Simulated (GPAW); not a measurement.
# Al (Im-3m) in GPAW: single point with PBE

Aim: the single point of Al with PBE.

Everything below comes from runs of GPAW 26.7.0. Logs are shortened: lines on timing, memory, paths and dates and some standing lists are left out, and cuts for length are marked. The log counts tension as positive stress, the text compression.

### 1 Starting point

Symmetry: Im-3m, No. 229, cubic system. Conventional cell: a = 3.182 Å, b = 3.182 Å, c = 3.182 Å, α = 90.00°, β = 90.00°, γ = 90.00°. Al (site symmetry m-3m) is surrounded by 8 Al at 2.76 Å.

This isn't the form of Al at room conditions, which is fcc.

### 2 Single point, PBE

The input, run.py:

```python
from ase import Atoms
from ase.dft.bandgap import bandgap
from ase.io import write
from ase.units import GPa
from gpaw import GPAW, PW, setup_paths

setup_paths.insert(0, '.')

atoms = Atoms(['Al'],
              cell=[[-1.59121869, 1.59121869, 1.59121869],
                    [1.59121869, -1.59121869, 1.59121869],
                    [1.59121869, 1.59121869, -1.59121869]],
              scaled_positions=[[0.0, 0.0, 0.0]],
              pbc=True)

calc = GPAW(mode=PW(800),
            xc='PBE',
            kpts={'size': (9, 9, 9), 'gamma': True},
            occupations={'name': 'fermi-dirac', 'width': 0.05},
            setups='sg15',
            nbands=-6,
            maxiter=120,
            txt='gpaw.txt')
atoms.calc = calc
energy = atoms.get_potential_energy()
forces = atoms.get_forces()
stress = atoms.get_stress()
calc.write('gs.gpw')
write('result.traj', atoms)
print(f'Energy: {energy:.6f} eV')
print('Forces (eV/A):')
print(forces.round(4))
print('Stress (GPa):', (stress / GPa).round(3))
print('Fermi level:', round(calc.get_fermi_level(), 4), 'eV')
print(f'Gap: {bandgap(calc)[0]:.4f} eV, direct: {bandgap(calc, direct=True)[0]:.4f} eV')
```

Potentials or basis: SG15 ONCV 1.2, pw.

On the command line:

```console
$ OMP_NUM_THREADS=1 python run.py
```

gpaw.txt:

```text
__  _  _
 | _ |_)|_||  |
 |__||  | ||/\| - 26.7.0

Input parameters:
  mode=PW(ecut=800.0),
  kpts=MonkhorstPack(size=(9, 9, 9), gamma=True),
  maxiter=120,
  nbands=-6,
  occupations=Occupations(name='fermi-dirac', width=0.05),
  setups={'default': 'sg15'},
  xc=XC(name='PBE')

Diagonalizing LCAO Hamiltonian
Converting LCAO to pw mode

       Al

Atoms  # Å, Bohr magnetons
|   | symbol |        x |        y |        z |    initial magnetic moments |
|---|--------|----------|----------|----------|-----------------------------|
| 0 |     Al | 0.000000 | 0.000000 | 0.000000 | ( 0.0000,  0.0000,  0.0000) |

Unit cell  # Å
| periodic |         x |         y |         z |  lengths |     angles |
|----------|-----------|-----------|-----------|----------|------------|
|      yes | -1.591219 |  1.591219 |  1.591219 | 2.756072 | 109.471221 |
|      yes |  1.591219 | -1.591219 |  1.591219 | 2.756072 | 109.471221 |
|      yes |  1.591219 |  1.591219 | -1.591219 | 2.756072 | 109.471221 |

Number of symmetries: 48
Symmetry operations  # r_c * U_cc + t_c -> r_c
|    | kind |            matrix            |
|----|------|------------------------------|
|  0 |  σ   |  1, 1, 1,  0, 0,-1,  0,-1, 0 |
|  1 |  C4  |  1, 1, 1,  0, 0,-1, -1, 0, 0 |
|  2 |  C2  |  1, 1, 1,  0,-1, 0,  0, 0,-1 |
|  3 |  S6  |  1, 1, 1,  0,-1, 0, -1, 0, 0 |
|  4 |  S6  |  1, 1, 1, -1, 0, 0,  0, 0,-1 |
|  5 |  C4  |  1, 1, 1, -1, 0, 0,  0,-1, 0 |
|  6 |  E   |  1, 0, 0,  0, 1, 0,  0, 0, 1 |
|  7 |  σ   |  1, 0, 0,  0, 1, 0, -1,-1,-1 |
|  8 |  σ   |  1, 0, 0,  0, 0, 1,  0, 1, 0 |
|  9 |  C3  |  1, 0, 0,  0, 0, 1, -1,-1,-1 |
| 10 |  C3  |  1, 0, 0, -1,-1,-1,  0, 1, 0 |
| 11 |  σ   |  1, 0, 0, -1,-1,-1,  0, 0, 1 |
| 12 |  σ   |  0, 1, 0,  1, 0, 0,  0, 0, 1 |
| 13 |  C2  |  0, 1, 0,  1, 0, 0, -1,-1,-1 |
| 14 |  C3  |  0, 1, 0,  0, 0, 1,  1, 0, 0 |
| 15 |  S4  |  0, 1, 0,  0, 0, 1, -1,-1,-1 |
| 16 |  S4  |  0, 1, 0, -1,-1,-1,  1, 0, 0 |
| 17 |  C3  |  0, 1, 0, -1,-1,-1,  0, 0, 1 |
| 18 |  C3  |  0, 0, 1,  1, 0, 0,  0, 1, 0 |
| 19 |  S4  |  0, 0, 1,  1, 0, 0, -1,-1,-1 |
| 20 |  σ   |  0, 0, 1,  0, 1, 0,  1, 0, 0 |
| 21 |  C3  |  0, 0, 1,  0, 1, 0, -1,-1,-1 |
| 22 |  C2  |  0, 0, 1, -1,-1,-1,  1, 0, 0 |
| 23 |  S4  |  0, 0, 1, -1,-1,-1,  0, 1, 0 |
| 24 |  C4  |  0, 0,-1,  1, 1, 1,  0,-1, 0 |
| 25 |  σ   |  0, 0,-1,  1, 1, 1, -1, 0, 0 |
| 26 |  S6  |  0, 0,-1,  0,-1, 0,  1, 1, 1 |
| 27 |  C2  |  0, 0,-1,  0,-1, 0, -1, 0, 0 |
| 28 |  C4  |  0, 0,-1, -1, 0, 0,  1, 1, 1 |
| 29 |  S6  |  0, 0,-1, -1, 0, 0,  0,-1, 0 |
| 30 |  S6  |  0,-1, 0,  1, 1, 1,  0, 0,-1 |
| 31 |  C4  |  0,-1, 0,  1, 1, 1, -1, 0, 0 |
| 32 |  C4  |  0,-1, 0,  0, 0,-1,  1, 1, 1 |
| 33 |  S6  |  0,-1, 0,  0, 0,-1, -1, 0, 0 |
| 34 |  σ   |  0,-1, 0, -1, 0, 0,  1, 1, 1 |
| 35 |  C2  |  0,-1, 0, -1, 0, 0,  0, 0,-1 |
| 36 |  C2  | -1, 0, 0,  1, 1, 1,  0, 0,-1 |
| 37 |  S6  | -1, 0, 0,  1, 1, 1,  0,-1, 0 |
| 38 |  S6  | -1, 0, 0,  0, 0,-1,  1, 1, 1 |
| 39 |  C2  | -1, 0, 0,  0, 0,-1,  0,-1, 0 |
| 40 |  C2  | -1, 0, 0,  0,-1, 0,  1, 1, 1 |
| 41 |  i   | -1, 0, 0,  0,-1, 0,  0, 0,-1 |
| 42 |  S4  | -1,-1,-1,  1, 0, 0,  0, 1, 0 |
| 43 |  C3  | -1,-1,-1,  1, 0, 0,  0, 0, 1 |
| 44 |  C3  | -1,-1,-1,  0, 1, 0,  1, 0, 0 |
| 45 |  σ   | -1,-1,-1,  0, 1, 0,  0, 0, 1 |
| 46 |  S4  | -1,-1,-1,  0, 0, 1,  1, 0, 0 |
| 47 |  C2  | -1,-1,-1,  0, 0, 1,  0, 1, 0 |

BZ-sampling:
  Number of BZ points: 729
  Number of IBZ points: 35

  Monkhorst-Pack size: [9, 9, 9]
  Monkhorst-Pack shift: [0, 0, 0]

K-points  # in reciprocal-cell coordinates
|     |                                coordinates |     weight |
|-----|--------------------------------------------|------------|
|   0 | (  0.00000000,   0.00000000,   0.00000000) | 0.00137174 |
|   1 | (  0.11111111,   0.00000000,   0.00000000) | 0.01646091 |
|   2 | (  0.11111111,   0.11111111,  -0.11111111) | 0.00823045 |
|   3 | (  0.22222222,   0.00000000,  -0.11111111) | 0.03292181 |
|   4 | (  0.22222222,   0.00000000,   0.00000000) | 0.01646091 |
|   5 | (  0.22222222,   0.11111111,  -0.11111111) | 0.03292181 |
|   6 | (  0.22222222,   0.22222222,  -0.22222222) | 0.00823045 |
|   7 | (  0.33333333,  -0.11111111,  -0.11111111) | 0.01097394 |
|   8 | (  0.33333333,   0.00000000,  -0.11111111) | 0.06584362 |
|   9 | (  0.33333333,   0.00000000,   0.00000000) | 0.01646091 |
| ... |                                            |            |
|  34 | (  0.44444444,   0.44444444,   0.44444444) | 0.01097394 |

Plane wave coefficients: 845
Cutoff: 800.0 eV

Spin-components: 1 (collinear spins)
Bands:           11
Projectors:      4
Spin-degeneracy: 2
Datatype:        complex128

Parallelization:
  kpt:    1
  domain: 1
  band:   1

Density:
  Valence electrons: 11.0
  Components: 1
  Grid points: [18 18 18]
  Charge: 0.0  # |e|

Potential:
  Grid points: [18 18 18]

species:
  Norm-conserving UPF setup:
    Element:   Al
    Z:         13
    Valence: 11.0
  Projectors:
    l=0 rcut=2.45
    l=0 rcut=2.45
    l=1 rcut=2.45
    l=1 rcut=2.45
  No states stored on this setup
  Local potential cutoff: 2.5
  Comp charge cutoff:     2.5
  File: ./Al_ONCV_PBE-1.2.upf

    LCAO basis set for Al:
      Name: atompaw.sz
      This basis set was not loaded from a file
      Number of radial functions: 4
      Number of spherical harmonics: 8
        l=0, rc=8.9500 Bohr: 2s e=-3.952 f=2.000
        l=0, rc=8.9500 Bohr: 3s e=-0.286 f=2.000
        l=1, rc=8.9500 Bohr: 2p e=-2.532 f=6.000
        l=1, rc=8.9500 Bohr: 3p e=-0.096 f=1.000
      Number of RI-basis functions 0

Reference energy: 0.000000  # eV

eigensolver:
  PPCG
  Converge bands: occupied
  niter=2

density mixing:
  MSR1-Mixer
  Pratt-step length: 0.05
  Maximum mixing coefficient: 0.75
  Old densities: 10
  SVD Regularization: 0.005
  Good broyden scale: 1.0
  Trust region scale: 1.0
  Backstep threshold: 4.0
  History deletion threshold: 6.0
  Fourier metric: weight=20.0, sigma=0.015

occupation numbers:
  Fermi-Dirac:
    width: 0.0500  # eV

poisson solver:
  ecut: 6400.0  # eV

xc functional:
  name: PBE with 2 nearest neighbor stencil

convergence criteria:
- Maximum [total energy] change in last 3 cyles: 0.0005 eV / valence electron
- Maximum integral of absolute [dens]ity change: 0.0001 electrons / valence electron
- Maximum integral of absolute [eigenst]ate change: 4e-08 eV^2 / valence electron
maximum number of iterations: 120

SCF iterations
|iter     | |      energy | eigst |  dens |
|---------|-|-------------|-------|-------|
|iter:   1| |-1883.094225 | -0.12 |       |
|iter:   2| |-1883.095776 | -2.27 | -1.47 |
|iter:   3| |-1883.071845 | -2.67 | -1.49 |
|iter:   4| |-1883.070595 | -3.85 | -2.06 |
|iter:   5| |-1883.070582c| -5.56 | -3.11 |
|iter:   6| |-1883.070582c| -7.97c| -3.94 |
|iter:   7| |-1883.070582c| -8.73c| -4.38c|

Converged in 7 steps
Energy contributions relative to reference atoms: (reference = 0.000000)

Energy contributions:
  Kinetic:         391.697475
  Coulomb:       -1771.776303
  Zero:           -289.821900
  External:          0.000000
  Xc:             -213.168254
  Entropy:          -0.003199
  Spinorbit:         0.000000
  ----------------------------
  Free energy:   -1883.072182
  Extrapolated:  -1883.070582

dipole moment: (-8.751703, -8.751703, -8.751703)  # |e|*Ang

Fermi level: 6.940
Eigenvalues  # (at kpt = [0.000, 0.000, 0.000])
| band index |      eig [eV] | occ [0-2] |
|------------|---------------|-----------|
|          0 |       -96.529 |     2.000 |
|          1 |       -58.024 |     2.000 |
|          2 |       -58.024 |     2.000 |
|          3 |       -58.024 |     2.000 |
|          4 |        -4.417 |     2.000 |
|          5 |        20.461 |     0.000 |
|          6 |        20.461 |     0.000 |
|          7 |        20.524 |     0.000 |
|          8 |        21.967 |     0.000 |
|          9 |        21.967 |     0.000 |
|         10 |        21.967 |     0.000 |

No gap
No difference between direct/indirect transitions

Forces  # eV/Ang
|       x |       y |       z |
|---------|---------|---------|
| 0.00000 | 0.00000 | 0.00000 |  # Al   0

Stress tensor  # eV/Ang^3
|         x |         y |         z |
|-----------|-----------|-----------|
| -0.015362 |  0.000000 | -0.000000 |
|  0.000000 | -0.015362 |  0.000000 |
| -0.000000 |  0.000000 | -0.015362 |

# Writing to gs.gpw (mode='')
```

Wall time 5.3 s (1 thread of Arm Neoverse V2, shared host); peak memory 0.13 GiB.

Results:

```yaml
Free_energy: -1883.0722 eV
Pressure: 2.5 GPa
Band_gap_on_the_k_mesh: none (metal or under the smearing width)
```
